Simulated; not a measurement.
# SnO: a line through an energy map

How does the energy of SnO (P4/nmm, No. 129; 4 atoms in the cell) vary with volume per atom, at c/a of the conventional cell = 1.354?

Method: DFT LDA, scalar-relativistic, plane waves, PAW.

1 further run of the same task is left out (set aside as unsound or not needed).

## (1) The system as given

Symmetry: P4/nmm, No. 129, tetragonal system. The conventional cell has a = 3.766 Å, b = 3.766 Å, c = 4.656 Å, α = 90.00°, β = 90.00°, γ = 90.00°. Sn (site symmetry 4mm) is surrounded by 4 O at 2.20 Å. Around O (site symmetry -4m2) lie 4 Sn at 2.20 Å.

Coordinates:

```cif
data_structure
_symmetry_space_group_name_H-M 'P 1'
_symmetry_Int_Tables_number 1
_cell_length_a 3.7658
_cell_length_b 3.7658
_cell_length_c 4.6562
_cell_angle_alpha 90.000
_cell_angle_beta 90.000
_cell_angle_gamma 90.000
_cell_volume 66.03
loop_
_atom_site_label
_atom_site_type_symbol
_atom_site_fract_x
_atom_site_fract_y
_atom_site_fract_z
_atom_site_occupancy
Sn1 Sn 0.00000 0.50000 0.24560 1
Sn2 Sn 0.50000 0.00000 0.75440 1
O1 O 0.00000 0.00000 0.00000 1
O2 O 0.50000 0.50000 0.00000 1
```

It is the result of an earlier relaxation at this level (volume 16.51 Å³/atom; gap on the mesh: none (metal)).

## (2) The scan

The energy is mapped over volume and the cell's shape.

First coordinate, volume per atom: 5 values from 14.53 to 18.49 Å³. Second coordinate, c/a of the conventional cell: 5 values from 1.031 to 1.483.

Nothing else is relaxed (fractional coordinates fixed). Energies count from the relaxed crystal. Points are written as (first, second).

## (3) Point (14.53 Å³, 1.354)

File input.yaml:

```yaml
crystal:
  lattice:
    - [3.5009376221, 0.0, 0.0]
    - [0.0, 3.5009376221, 0.0]
    - [0.0, 0.0, 4.7409697278]
  atoms:
    - { symbol: Sn, position: [0.0, 0.5, 0.2455950842] }
    - { symbol: Sn, position: [0.5, 0.0, 0.7544049158] }
    - { symbol: O, position: [0.0, 0.0, 0.0] }
    - { symbol: O, position: [0.5, 0.5, 0.0] }
basis:
  ecutwfc: 520.0
kpoints:
  mp_grid: { grid: [12, 12, 10] }
hamiltonian:
  xc: lda
  pseudopotentials: { kind: paw, paw: { folder: soft_1 } }
scf:
  occupations: { method: gaussian, width: 0.15 }
output:
  forces: true
  stress: true
  eigenvalues: true
  write_density: true
  write_potential: true
  elf: true
  volumetric_format: npy
```

Started as:

```
dft run input.yaml --threads 1 --pin off --max-ram 2048MiB --backend cpu --events-out ev --progress --plain --runs-dir out
```

What it wrote (excerpt; [...] marks lines left out):

```text
Warning: <dir> the record states the generating functional pbe (its physics header spells it `PBE`), which answers neither for hamiltonian.xc's functional nor for the lda family's — results may be inconsistent (PPs are generated against a specific XC)
[...]
Warning: RAYON_NUM_THREADS=1 ignored (pool sized by the plan → 1); use --threads N
[...]
Pseudopotentials: kind: paw
Pseudopotential: Sn, paw, valence charge 14, recommended cutoff 420 eV (normal), <dir>
Pseudopotential: O, paw, valence charge 6, recommended cutoff 420 eV (normal), <dir>
Functional definition: SPW92
[...]
Crystal: 4 atoms, lattice volume = 58.108 Å³
Basis set: ecut = 520 eV, 1561 PW (Γ)
Bands: 24, of which v1, the nominal top of the filled ones, is band 20 counted from 1 (19 counted from 0)
Symmetry: 16 space group operations
Space group: P4/nmm (ITA 129), of the structure as read, at distance tolerance 3.9e-5 Å
k-points: 168 of 1440
[...]
SCF iter   1: F=—  HF=-12870.210894 eV  |F-HF|=—  |Δ(HF+E_count)|=         —  Δρ=5.27e-2  dr2=2.65e0  ethr=3.10e-3  ⟨swp⟩=5.5  Hψ=18463  notcnv=0
[...]
SCF iter  10: F=-12869.403534 eV  HF=-12869.403534 eV  |F-HF|=3.60e-9  |Δ(HF+E_count)|=   6.46e-8  Δρ=4.10e-6  dr2=1.25e-8  ethr=2.50e-10  ⟨swp⟩=11.3  Hψ=33176  notcnv=0
[...]
SCF converged after 10 iterations
Free energy (F): -12869.403534 eV
[...]
E sigma→0 (E₀):  -12869.401784 eV
Entropy (-TS):   -0.003501 eV (-0.875 meV/atom)
Fermi energy:    13.180291 eV
[...]
--- Forces (eV/Å), atoms counted from 1 ---
  atom   1  Sn     0.00000000     0.00000000     1.79701717
  atom   2  Sn    -0.00000000     0.00000000    -1.79701717
  atom   3  O      0.00000000     0.00000000    -0.00000000
  atom   4  O     -0.00000000     0.00000000     0.00000000
[...]
--- Stress (GPa, compression-positive) ---
       24.500045       0.000000      -0.000000
        0.000000      24.500045      -0.000000
       -0.000000      -0.000000      11.227625
  P = ⅓ Tr σ = 20.0759 GPa (200.759 kbar)
--- Band table (eV; the first three rows and the last of 168) ---
  k-point 0: bands = ["-9.7908", "-9.1864", "-9.0438", "-9.0135", "-9.0135", "-8.9053", "-8.8752", "-8.7939", "-8.7667", "-8.7667", "-8.7435", "-4.7594", "3.4594", "5.0379", "5.3166", "5.3166", "8.5025", "9.2543", "9.2543", "13.6268", "16.2694", "17.1673", "17.9195", "17.9195"]
[...]
```

Wall time 20 s (1 thread of AMD EPYC 7R43 (Zen 3), shared host); peak memory 0.53 GiB.

Density in a lattice plane of the grid's cell (edges 3.50 and 4.74 Å, at 0.000 of the third edge), which holds Sn and O.

Values in e/Å³, 12 rows by 8 columns:
```
 4.40  2.16  0.65  0.79  1.51  0.79  0.65  2.16
 0.79  0.60  0.73  4.19  8.12  4.19  0.73  0.60
 0.19  0.24  1.00  6.80 12.73  6.80  1.00  0.24
 0.09  0.16  0.61  3.73  7.12  3.73  0.61  0.16
 0.07  0.12  0.29  0.72  1.25  0.72  0.29  0.12
 0.07  0.09  0.15  0.25  0.31  0.25  0.15  0.09
 0.07  0.07  0.09  0.10  0.12  0.10  0.09  0.07
 0.09  0.08  0.06  0.05  0.05  0.05  0.06  0.08
 0.19  0.14  0.07  0.04  0.03  0.04  0.07  0.14
 0.79  0.48  0.16  0.05  0.04  0.05  0.16  0.48
 4.40  1.99  0.40  0.11  0.07  0.11  0.40  1.99
 8.82  4.03  0.67  0.23  0.21  0.23  0.67  4.03
```
Columns run along the first of these edges and rows up along the second, over one cell in 8 and 12 even steps from the bottom left corner. Atoms in the plane (fractional): Sn at (0.50, 0.75), O at (0.00, 0.00).

ELF in the same plane.

Ten even steps from ' ' (0.00) to '@' (0.83):
```
++##@@@@%%==::::::::::::::==%%@@@@##
%%@@@@%%++::::::......::::::++%%@@@@
@@%%%%++--::::..      ..::::--++%%%%
**++==::::::..          ..::::::==++
::::::::--::..          ..::--::::::
....::------..          ..------::..
....::--====--..      ..--====--::..
....::==++++====--::--====++++==::..
....::==++****++++++++++****++==::..
......--++**##############**++--....
......::--==**####%%####**==--::....
..........::--==++**++==--::........
....      ......::::::......      ..
......                          ....
::::....                      ....::
**++++--::..              ..::--++++
@@%%%%##==::..          ..::==##%%%%
%%@@@@@@##==..          ..==##@@@@@@
++##@@@@%%++::..      ..::++%%@@@@##
::++%%@@@@++::..........::++@@@@%%++
```
Columns run along the first of these edges and rows up along the second, over one cell in 18 and 20 even steps from the bottom left corner. Atoms in the plane (fractional): Sn at (0.50, 0.75), O at (0.00, 0.00).

Both are smooth fields of the valence electrons: close to the nuclei they are not physical.

Maxima of ELF outside the ion cores: 0.83 in the shell around O, 0.6 Å from O; 0.69 beside Sn, off the lines to its neighbours, 1.4 Å from Sn.

That is 144 meV/atom from the zero.

## (4) The run at (15.52 Å³, 1.354)

Edit input.yaml of step 3 so:

```diff
@@ -2,5 +2,5 @@
   lattice:
-    - [3.5009376221, 0.0, 0.0]
-    - [0.0, 3.5009376221, 0.0]
-    - [0.0, 0.0, 4.7409697278]
+    - [3.5787248914, 0.0, 0.0]
+    - [0.0, 3.5787248914, 0.0]
+    - [0.0, 0.0, 4.846309248]
   atoms:
@@ -23,5 +23 @@
   eigenvalues: true
-  write_density: true
-  write_potential: true
-  elf: true
-  volumetric_format: npy
```

Started as:

```
dft run input.yaml --threads 1 --pin off --max-ram 2048MiB --backend cpu --events-out ev --progress --plain --runs-dir out
```

What it wrote (excerpt; [...] marks lines left out):

```text
Warning: <dir> the record states the generating functional pbe (its physics header spells it `PBE`), which answers neither for hamiltonian.xc's functional nor for the lda family's — results may be inconsistent (PPs are generated against a specific XC)
[...]
Warning: RAYON_NUM_THREADS=1 ignored (pool sized by the plan → 1); use --threads N
[...]
Pseudopotentials: kind: paw
Pseudopotential: Sn, paw, valence charge 14, recommended cutoff 420 eV (normal), <dir>
Pseudopotential: O, paw, valence charge 6, recommended cutoff 420 eV (normal), <dir>
Functional definition: SPW92
[...]
Crystal: 4 atoms, lattice volume = 62.068 Å³
Basis set: ecut = 520 eV, 1651 PW (Γ)
Bands: 24, of which v1, the nominal top of the filled ones, is band 20 counted from 1 (19 counted from 0)
Symmetry: 16 space group operations
Space group: P4/nmm (ITA 129), of the structure as read, at distance tolerance 4.0e-5 Å
k-points: 168 of 1440
[...]
SCF iter   1: F=—  HF=-12870.520750 eV  |F-HF|=—  |Δ(HF+E_count)|=         —  Δρ=5.25e-2  dr2=2.66e0  ethr=3.10e-3  ⟨swp⟩=5.5  Hψ=18633  notcnv=0
[...]
SCF iter  10: F=-12869.756075 eV  HF=-12869.756075 eV  |F-HF|=7.42e-9  |Δ(HF+E_count)|=   6.32e-8  Δρ=4.75e-6  dr2=1.90e-8  ethr=2.50e-10  ⟨swp⟩=6.9  Hψ=20419  notcnv=0
[...]
SCF converged after 10 iterations
Free energy (F): -12869.756075 eV
[...]
E sigma→0 (E₀):  -12869.754198 eV
Entropy (-TS):   -0.003755 eV (-0.939 meV/atom)
Fermi energy:    11.858813 eV
[...]
--- Forces (eV/Å), atoms counted from 1 ---
  atom   1  Sn     0.00000000     0.00000000     0.51137315
  atom   2  Sn    -0.00000000     0.00000000    -0.51137315
  atom   3  O      0.00000000     0.00000000    -0.00000000
  atom   4  O     -0.00000000     0.00000000     0.00000000
[...]
--- Stress (GPa, compression-positive) ---
       12.563149       0.000000      -0.000000
        0.000000      12.563149      -0.000000
       -0.000000      -0.000000       2.078959
  P = ⅓ Tr σ = 9.0684 GPa (90.684 kbar)
--- Band table (eV; the first three rows and the last of 168) ---
  k-point 0: bands = ["-10.6450", "-10.0757", "-10.0397", "-10.0397", "-9.9532", "-9.9497", "-9.8845", "-9.8686", "-9.8479", "-9.8479", "-9.5394", "-5.7781", "2.7555", "4.1305", "4.6841", "4.6841", "7.6465", "8.3836", "8.3836", "12.1916", "14.6568", "15.9734", "16.5328", "16.5328"]
[...]
```

Run time: 21 s. Hardware: 1 thread of AMD EPYC 7R43 (Zen 3), shared host; peak memory 0.55 GiB.

Energy on the map's scale: 56 meV/atom.

## (5) A run with other settings

Edit input.yaml of step 4 so:

```diff
@@ -17,7 +17,9 @@
   pseudopotentials: { kind: paw, paw: { folder: soft_1 } }
+  hubbard: { sites: [{ species: Sn, l: p, u_eff: 40.0 }] }
 scf:
   occupations: { method: gaussian, width: 0.15 }
+  max_iter: 80
 output:
   forces: true
+  eigenvalues: true
   stress: true
-  eigenvalues: true
```

Started as:

```
dft run input.yaml --threads 1 --pin off --max-ram 2048MiB --backend cpu --events-out ev --progress --plain --runs-dir out
```

What it wrote (excerpt; [...] marks lines left out):

```text
Warning: <dir> the record states the generating functional pbe (its physics header spells it `PBE`), which answers neither for hamiltonian.xc's functional nor for the lda family's — results may be inconsistent (PPs are generated against a specific XC)
[...]
Warning: RAYON_NUM_THREADS=1 ignored (pool sized by the plan → 1); use --threads N
Sn: projections on atomic orbitals take those of the free atom [Kr] 4d10 5s2 5p2, of charge +0.00 (hamiltonian.pseudopotentials.projection_atoms); the dataset's partial waves leave at most 5.1e-6 of an orbital's norm unspanned inside its sphere
O: projections on atomic orbitals take those of the free atom [He] 2s2 2p4, of charge +0.00 (hamiltonian.pseudopotentials.projection_atoms); the dataset's partial waves leave at most 1.9e-8 of an orbital's norm unspanned inside its sphere
[...]
Pseudopotentials: kind: paw
Pseudopotential: Sn, paw, valence charge 14, recommended cutoff 420 eV (normal), <dir>
Pseudopotential: O, paw, valence charge 6, recommended cutoff 420 eV (normal), <dir>
[...]
Symmetry: 16 space group operations
Space group: P4/nmm (ITA 129), of the structure as read, at distance tolerance 4.0e-5 Å
k-points: 168 of 1440
[...]
SCF iter   1: F=—  HF=-12826.901853 eV  |F-HF|=—  |Δ(HF+E_count)|=         —  Δρ=1.03e-1  dr2=7.55e0  ethr=3.10e-3  ⟨swp⟩=6.4  Hψ=19937  notcnv=0
[...]
SCF iter  11: F=-12835.247675 eV  HF=-12835.247675 eV  |F-HF|=2.86e-9  |Δ(HF+E_count)|=   2.97e-8  Δρ=2.20e-6  dr2=3.84e-9  ethr=2.50e-10  ⟨swp⟩=11.4  Hψ=27679  notcnv=0
[...]
SCF converged after 11 iterations
Free energy (F): -12835.247675 eV
[...]
E sigma→0 (E₀):  -12835.247675 eV
Fermi energy:    16.213656 eV
[...]
--- Forces (eV/Å), atoms counted from 1 ---
  atom   1  Sn     0.00000000     0.00000000     1.14601118
  atom   2  Sn    -0.00000000     0.00000000    -1.14601118
  atom   3  O      0.00000000     0.00000000     0.00000000
  atom   4  O     -0.00000000     0.00000000    -0.00000000
[...]
--- Stress (GPa, compression-positive) ---
       76.665553       0.000000       0.000000
        0.000000      76.665553      -0.000000
        0.000000      -0.000000      39.558249
  P = ⅓ Tr σ = 64.2965 GPa (642.965 kbar)
--- Band table (eV; the first three rows and the last of 168) ---
[... band rows left out ...]
[...]
Occupation matrices written to <dir>
```

Run time: 28 s. Hardware: 1 thread of AMD EPYC 7R43 (Zen 3), shared host; peak memory 0.74 GiB.

## (6) Checking the result

The run converged and reported no error, with warnings (pseudo functional mismatch). It gives a pressure of 64 GPa, far from the sound run.

In the input, hamiltonian.hubbard.sites is [{species: Sn, l: p, u_eff: 40.0}]. A U of this value distorts the shell's occupations and the levels near the Fermi energy.

The way back: delete hamiltonian.hubbard.sites.

| run | ending | energy change | pressure (GPa) | gap (eV) | force (eV/Å) | cycles | time |
| --- | --- | --- | --- | --- | --- | --- | --- |
| step 4 | converged | 0 | 9.1 | 0.00 | 0.51 | 10 | 21 s |
| altered | converged | +8.63 eV/atom (U changed: no physical gain or loss) | 64.3 | 1.96 | 1.15 | 11 | 28 s |

Changing the Hubbard U moves the energy by +8.63 eV/atom, and the pressure goes from 9.1 to 64.3 GPa, a gap of 1.96 eV opens on the mesh and the largest force goes from 0.51 to 1.15 eV/Å. The U term adds an energy of its own, so the shift says nothing about which run is better. U shifts the shell's levels, filled ones down and empty ones up, which widens the gap here. Cost: 11 SCF cycles against 10.

(Continued in part 2 of 2.)
